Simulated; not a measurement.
Something may be wrong with this calculation of ZrTaC2.

input.yaml

```yaml
crystal:
  lattice:
    - [1.6162758821, 0.9331573156, 5.3064719008]
    - [-1.6162758821, 0.9331573156, 5.3064719008]
    - [0.0, -1.8663146312, 5.3064719008]
  atoms:
    - { symbol: Ta, position: [0.5, 0.5, 0.5], spin: 2.0 }
    - { symbol: Zr, position: [0.0, 0.0, 0.0] }
    - { symbol: C, position: [0.24527677, 0.24527677, 0.24527677] }
    - { symbol: C, position: [0.75472323, 0.75472323, 0.75472323] }
hamiltonian:
  xc: r2scan
  pseudopotentials: { kind: paw }
kpoints:
  mp_grid: { grid: [6, 6, 6] }
scf:
  occupations: { method: fermi_dirac, width: 0.05 }
  max_iter: 50
output:
  forces: true
  stress: true
  eigenvalues: true
```

Potentials or basis: built-in PAW.

Launch:

```console
$ dft run input.yaml --threads 2 --pin off --max-ram 5632MiB --backend cpu --events-out ev --progress --plain --runs-dir out
```

Output:

```text
Error: inconsistent input (magnetization.spin_polarized): false but per-atom `spin:`, `per_species`, `initial_magnetization`, `magnetic_field`, or `spin_locking` is set
```

Question: How did it end, and where is the flaw?

Answer: The input was rejected before any iteration. The input holds a flaw that was put in on purpose: a moment without spin polarisation (magnetization = left out; crystal.atoms[0].spin = 2).

Time and hardware: the run behind this (4 atoms in its input) lasted 0.02 s of wall time on 2 threads of Arm Neoverse V1. The host was shared with other jobs. The program was a development build.
